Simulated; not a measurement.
# ScF3: normal modes, part 3 of 3

The task, for ScF3: relax the cell and compute the harmonic modes.

DFT PBEsol, scalar-relativistic, plane waves, PAW. Earlier steps stand in the parts before.

## 6. The undisturbed cell

The input, input.yaml:

```yaml
crystal:
  lattice:
    - [2.842074722, 1.6408726058, 2.322131148]
    - [-2.842074722, 1.6408726058, 2.322131148]
    - [0.0, -6.5634904232, 4.644262296]
  atoms:
    - { symbol: Sc, position: [0.0, 0.0, 0.0] }
    - { symbol: Sc, position: [0.0, 0.0, 0.5] }
    - { symbol: F, position: [0.5, 0.0001693187, 0.4999153407] }
    - { symbol: F, position: [0.5, 0.0001693187, 0.9999153407] }
    - { symbol: F, position: [0.9998306813, 0.5, 8.46593e-05] }
    - { symbol: F, position: [0.9998306813, 0.5, 0.5000846593] }
    - { symbol: F, position: [0.0001693187, 0.9998306813, 0.25] }
    - { symbol: F, position: [0.0001693187, 0.9998306813, 0.75] }
basis:
  ecutwfc: 420
kpoints:
  mp_grid: { grid: [6, 6, 4] }
hamiltonian:
  xc: pbesol
scf:
  occupations: { method: gaussian, width: 0.05 }
output:
  forces: true
  stress: true
  eigenvalues: true
```

Launch:

```
$ dft run input.yaml --threads 2 --pin off --max-ram 5120MiB --backend cpu --events-out ev --progress --plain --runs-dir out
```

The program printed:

```text
Warning: RAYON_NUM_THREADS=2 ignored (pool sized by the plan → 2); use --threads N
Engine: dft, x86_64-unknown-linux-gnu
Pseudopotentials: kind: paw
Pseudopotential: Sc, paw, valence charge 11, recommended cutoff 420 eV (normal), Sc.paw
Pseudopotential: F, paw, valence charge 7, recommended cutoff 420 eV (normal), F.paw
Functional definition: PBEsol
  exchange = pbesol_x
  correlation = pbesol_c
Crystal: 8 atoms, lattice volume = 129.951 Å³
Basis set: ecut = 420 eV, 2547 PW (Γ), exchange–correlation on 54×54×108 points (8 copies of the dense FFT grid, shifted against one another)
Bands: 40, of which v1, the nominal top of the filled ones, is band 32 counted from 1 (31 counted from 0)
Symmetry: 4 space group operations
Space group: R32 (ITA 155), of the structure as read, at distance tolerance 5.1e-5 Å
k-points: 47 of 144 (time reversal used)
Non-local potential: Sc, projectors of the file, l = 0: 3, l = 1: 2, l = 2: 3, l = 3: 1
Non-local potential: F, projectors of the file, l = 0: 2, l = 1: 2, l = 2: 1
PAW form: soft (Blöchl's): semilocal exchange-correlation on the pseudo side does not see the compensation charge
PAW frozen core: Sc, regenerated for the run's functional, and the local potential with it (the file was generated under x = pbe(κ = 0.804, μ = 0.2195149727645171), c = pbe(β = 0.06672455060314922))
PAW frozen core: F, regenerated for the run's functional, and the local potential with it (the file was generated under x = pbe(κ = 0.804, μ = 0.2195149727645171), c = pbe(β = 0.06672455060314922))
PAW one-centre angular grid: Sc, 590 points (default); XC on 64 Gauss nodes
PAW one-centre angular grid: F, 110 points (default); XC on 64 Gauss nodes
Initial density: superposition of atomic densities (neutral atoms: chi_scale 0, normalization atom), corrected by the library's trained network
Initial wavefunctions: pseudopotential atomic-orbital guess
Functional: x = pbesol(κ = 0.804, μ = 0.12345679012345678), c = pbesol(β = 0.046)
SCF iter   1: F=—  HF=-9040.423654 eV  |F-HF|=—  |Δ(HF+E_count)|=         —  Δρ=1.27e-2  dr2=1.28e-1  ethr=1.77e-3  ⟨swp⟩=4.8  Hψ=7305  notcnv=0
preconditioner: auto → Resta (q_TF=auto, 2.425 Å⁻¹)  ε∞=3.2  [insulator: Δε(μ)=6.070 eV  Ē_g=17.044 eV  σ=0.050 eV  W_gap=1.00  n_scr=38 (ndim 8)  ℏωp=25.2 eV  f_vac=0.294  D(μ)=0.00/eV (n_scr^D=0)  ε∞_Penn≈3.2]
SCF iter   2: F=—  HF=-9040.389947 eV  |F-HF|=—  |Δ(HF+E_count)|=   3.37e-2  Δρ=3.11e-3  dr2=6.77e-3  ethr=2.00e-4  ⟨swp⟩=2.0  Hψ=3489  notcnv=0  defer=87
SCF iter   3: F=—  HF=-9040.388213 eV  |F-HF|=—  |Δ(HF+E_count)|=   1.73e-3  Δρ=8.12e-4  dr2=5.34e-4  ethr=1.06e-5  ⟨swp⟩=2.1  Hψ=2984  notcnv=0  defer=87
SCF iter   4: F=—  HF=-9040.388289 eV  |F-HF|=—  |Δ(HF+E_count)|=   7.58e-5  Δρ=1.70e-4  dr2=3.14e-5  ethr=8.35e-7  ⟨swp⟩=2.3  Hψ=2840  notcnv=0  defer=87
SCF iter   5: F=—  HF=-9040.388098 eV  |F-HF|=—  |Δ(HF+E_count)|=   1.91e-4  Δρ=3.50e-5  dr2=1.01e-6  ethr=4.91e-8  ⟨swp⟩=2.0  Hψ=3118  notcnv=0  defer=87
SCF iter   6: F=—  HF=-9040.388099 eV  |F-HF|=—  |Δ(HF+E_count)|=   7.35e-7  Δρ=1.24e-5  dr2=2.03e-7  ethr=1.56e-10  ⟨swp⟩=8.0  Hψ=7967  notcnv=0
SCF iter   7: F=—  HF=-9040.388099 eV  |F-HF|=—  |Δ(HF+E_count)|=   1.68e-7  Δρ=1.54e-5  dr2=1.82e-7  ethr=1.56e-10  ⟨swp⟩=4.1  Hψ=6096  notcnv=0
SCF iter   8: F=-9040.388099 eV  HF=-9040.388099 eV  |F-HF|=6.29e-9  |Δ(HF+E_count)|=   4.37e-8  Δρ=2.48e-6  dr2=4.58e-9  ethr=1.56e-10  ⟨swp⟩=2.1  Hψ=6485  notcnv=0
SCF 1 converged in 8 iterations: F = -9040.388099 eV  dr2 = 4.58e-9
SCF converged after 8 iterations
Free energy (F): -9040.388099 eV
Harris-Foulkes:  -9040.388099 eV  (|F-HF|=6.29e-9)
Internal energy: -9040.388099 eV  (E = F + TS)
E sigma→0 (E₀):  -9040.388099 eV
Fermi energy:    2.792522 eV
--- Per-component energies (eV) ---
  E_band       = -783.041903
  E_kinetic    = 1760.528236
  E_local      = -6749.401488  (includes V_loc(G=0)·N_el)
  E_nonlocal   = 598.521533
  E_hartree    = 2547.798464
  E_xc         = -680.120332
  E_vxc        = -867.567399  (∫ρ·V_xc dr)
  E_paw        = -3022.473300  (= ΣΔE_a)
  E_vpaw       = -620.728760  (= ΣTr[D̂ρ^β])
  E_aug_tail   = 0.012430  (compensation charges beyond the density's cutoff)
  E_ewald      = -3495.766348
  E_core_change = 0.512706  (= ΣΔE_core)
  E_smearing   = -0.000000  (= −TS)
  E_closure    = 0.000000  (closes the sum)
  Σ components = -9040.388099   (vs F -9040.388099, Δ=0.00e0)
--- Forces (eV/Å), atoms counted from 1 ---
  atom   1  Sc     0.00000034     0.00000000     0.00000000
  atom   2  Sc     0.00000034     0.00000000     0.00000000
  atom   3  F      0.00056311    -0.00097544    -0.00000005
  atom   4  F      0.00056311    -0.00097544    -0.00000005
  atom   5  F      0.00056311     0.00097544     0.00000005
  atom   6  F      0.00056311     0.00097544     0.00000005
  atom   7  F     -0.00112651    -0.00000000    -0.00000000
  atom   8  F     -0.00112651    -0.00000000    -0.00000000
  max |Σ_I F_I| component: 7.63e-8 eV/Å
--- Stress (GPa, compression-positive) ---
        0.021424       0.000000       0.000000
        0.000000       0.021865      -0.000314
        0.000000      -0.000314      -0.003471
  P = ⅓ Tr σ = 0.0133 GPa (0.133 kbar)
--- Band table (eV; the first three rows and the last of 47) ---
  k-point 0: bands = ["-46.0650", "-46.0604", "-25.2662", "-24.8379", "-24.8379", "-24.8379", "-24.8336", "-24.8335", "-20.2668", "-20.1725", "-20.0023", "-20.0023", "-19.9971", "-19.2185", "-3.3955", "-2.0658", "-2.0647", "-2.0646", "-1.8542", "-1.8532", "-1.5573", "-1.4777", "-1.4775", "-1.0322", "-0.9155", "-0.9155", "-0.9134", "-0.8773", "-0.8749", "-0.8685", "-0.8669", "-0.8669", "5.9248", "5.9248", "5.9249", "5.9634", "6.8120", "6.8121", "7.5837", "7.5917"]
  k-point 1: bands = ["-46.0643", "-46.0611", "-25.2099", "-24.9082", "-24.8373", "-24.8372", "-24.8342", "-24.8342", "-20.2271", "-20.1761", "-20.0015", "-19.9979", "-19.9091", "-19.3405", "-3.1835", "-2.2233", "-2.0472", "-2.0464", "-1.9111", "-1.9103", "-1.5012", "-1.3710", "-1.3709", "-1.0411", "-1.0154", "-0.9779", "-0.9777", "-0.9320", "-0.8807", "-0.8785", "-0.8785", "-0.8761", "5.9305", "5.9577", "6.0554", "6.0555", "6.6820", "6.6821", "7.5958", "7.6146"]
  k-point 2: bands = ["-46.0627", "-46.0627", "-25.0659", "-25.0659", "-24.8358", "-24.8358", "-24.8357", "-24.8357", "-20.1899", "-20.1899", "-19.9997", "-19.9997", "-19.6330", "-19.6330", "-2.6792", "-2.6792", "-1.9938", "-1.9938", "-1.9930", "-1.9930", "-1.3261", "-1.3261", "-1.1628", "-1.1628", "-1.1628", "-1.1628", "-0.9741", "-0.9741", "-0.8814", "-0.8814", "-0.8791", "-0.8791", "5.9440", "5.9440", "6.3690", "6.3690", "6.3691", "6.3691", "7.6054", "7.6054"]
  k-point 46: bands = ["-46.0535", "-46.0535", "-25.2582", "-25.2582", "-25.2579", "-25.2579", "-25.0560", "-25.0560", "-19.6373", "-19.6373", "-19.2113", "-19.2113", "-19.2113", "-19.2113", "-3.4149", "-3.4149", "-3.3425", "-3.3425", "-2.5979", "-2.5979", "-2.5556", "-2.5556", "-2.2148", "-2.2148", "-2.2140", "-2.2140", "-0.6029", "-0.6029", "-0.6028", "-0.6028", "-0.3419", "-0.3419", "7.1697", "7.1697", "7.1704", "7.1704", "7.4989", "7.4989", "9.3794", "9.3794"]
```

Wall time 7.9 s (2 threads of Intel Xeon 6975P-C (Granite Rapids), shared host); peak memory 0.5 GiB.

The cell is repeated 2 times, 8 atoms in all. The reference gives a free energy of -9040.3881 eV, pressure 0.01 GPa, largest force 0.001 eV/Å and gap on the mesh 6.26 eV.

## 7. Changed: symmetry.detect false, n_extra_bands 32

Edit input.yaml of step 6 so:

```diff
@@ -14,2 +14,3 @@
     - { symbol: F, position: [0.0001693187, 0.9998306813, 0.75] }
+  symmetry: { detect: false }
 basis:
@@ -22,5 +23,6 @@
   occupations: { method: gaussian, width: 0.05 }
+  n_extra_bands: 32
 output:
   forces: true
+  eigenvalues: true
   stress: true
-  eigenvalues: true
```

Launch:

```
$ dft run input.yaml --threads 2 --pin off --max-ram 5120MiB --backend cpu --events-out ev --progress --plain --runs-dir out
```

The program printed, cut to the lines that bear on the results:

```text
Warning: RAYON_NUM_THREADS=2 ignored (pool sized by the plan → 2); use --threads N
scf.n_extra_bands = 32 over 32 filled bands (N_el = 64.0): the run solves 64 bands
[...]
[... 4 set-up lines as earlier in the session ...]
[...]
Crystal: 8 atoms, lattice volume = 129.951 Å³
[...]
  atom   5  F      0.00056310     0.00097545     0.00000005
  atom   6  F      0.00056310     0.00097543     0.00000006
  atom   7  F     -0.00112652     0.00000140    -0.00000098
  atom   8  F     -0.00112652    -0.00000140     0.00000098
[...]
--- Stress (GPa, compression-positive) ---
        0.021409       0.000000       0.000000
        0.000000       0.021867      -0.000327
        0.000000      -0.000327      -0.003477
  P = ⅓ Tr σ = 0.0133 GPa (0.133 kbar)
--- Band table (eV; the first three rows and the last of 76) ---
[...]
```

It took 19 s on 2 threads of Intel Xeon 6975P-C (Granite Rapids), shared host; peak memory 0.77 GiB.

| run | ending | energy change | pressure (GPa) | gap (eV) | force (eV/Å) | cycles | time |
| --- | --- | --- | --- | --- | --- | --- | --- |
| step 6 | converged | 0 | 0.0 | 6.26 | 0.00 | 8 | 7.9 s |
| variant | converged | 0.0 meV/atom | 0.0 | 6.26 | 0.00 | 8 | 19 s |

Energy and cycle count are those of the reference, so the change (use of symmetry and band count) left the result and the number of cycles as they were. Cost: 19 s against 7.9 s.

## 8. Zone-centre phonons by finite displacements

Edit input.yaml of step 6 so:

```diff
@@ -23,4 +23,8 @@
 output:
-  forces: true
-  stress: true
   eigenvalues: true
+phonons:
+  method: fd
+  supercell: [1, 1, 1]
+  amplitude: 0.02
+  eigenvectors: true
+  dielectric: false
```

Launch:

```
$ dft run input.yaml --threads 2 --pin off --max-ram 5120MiB --backend cpu --events-out ev --progress --plain --runs-dir out
```

The program printed, cut to the lines that bear on the results:

```text
Warning: RAYON_NUM_THREADS=2 ignored (pool sized by the plan → 2); use --threads N
[...]
[... 4 set-up lines as earlier in the session ...]
[...]
Crystal: 8 atoms, lattice volume = 129.951 Å³
[...]
  ASR residual per site (eV/Å²): 9.11e-3 9.11e-3 5.85e-3 5.85e-3 5.85e-3 5.85e-3 2.65e-3 2.65e-3
  Γ frequencies (cm⁻¹): 0.00 0.00 0.00 59.73 59.82 129.37 129.78 129.78 136.76 165.28 165.28 170.44 170.58 172.39 192.16 192.22 192.24 442.89 444.99 445.14 447.19 447.26 447.49 578.13
  density of states and harmonic sums: on the 15×15×8 q-mesh, interpolated from the force constants of a 1×1×1 supercell (no non-analytic term)
  largest difference from the sums on the solved wave vectors: F 3.22e-1 eV, S 5.81e-4 and C_V 2.58e-4 eV/K
[...]
```

Run time: 1.8 min. Hardware: 2 threads of Intel Xeon 6975P-C (Granite Rapids), shared host; peak memory 0.67 GiB.

The modes, lowest first (cm⁻¹, without the LO–TO term): 1: 0, 2: 0, 3: 0, 4: 60, 5: 60, 6: 129, 7: 130, 8: 130, 9: 137, 10: 165, 11: 165, 12: 170, 13: 171, 14: 172, 15: 192, 16: 192, 17: 192, 18: 443, 19: 445, 20: 445, 21: 447, 22: 447, 23: 447, 24: 578. The cell doubles the primitive one, so its zone centre also holds the primitive cell's point q = (0, 0, 1/2). Three modes near zero are the rigid translations.

## 9. Results

This closing draws on all 3 parts. Changes of volume or cell count from the first structure of part 1.

```
                                                                 quantity                                                                      value
                                                             relaxed cell  a = 4.020 Å, b = 4.020 Å, c = 4.020 Å, α = 90.00°, β = 90.00°, γ = 90.00°
                                                     space group (0.01 Å)                                                            Pm-3m (No. 221)
                                                                   volume                                                              16.24 Å³/atom
  formation energy (elements from runs with the same settings, not shown)                                                              -3.97 eV/atom
                                                                    modes                                                      24 from 0 to 578 cm⁻¹
             step 5, run with ecutrho_ratio 6, xc_grid 2 (against step 4)                                                               0.0 meV/atom
step 7, run with symmetry.detect false, n_extra_bands 32 (against step 6)                                                               0.0 meV/atom
```

The volume hardly moved (-0.1 %). No mode of this cell is imaginary beyond 10 cm⁻¹; other wave vectors were not probed.
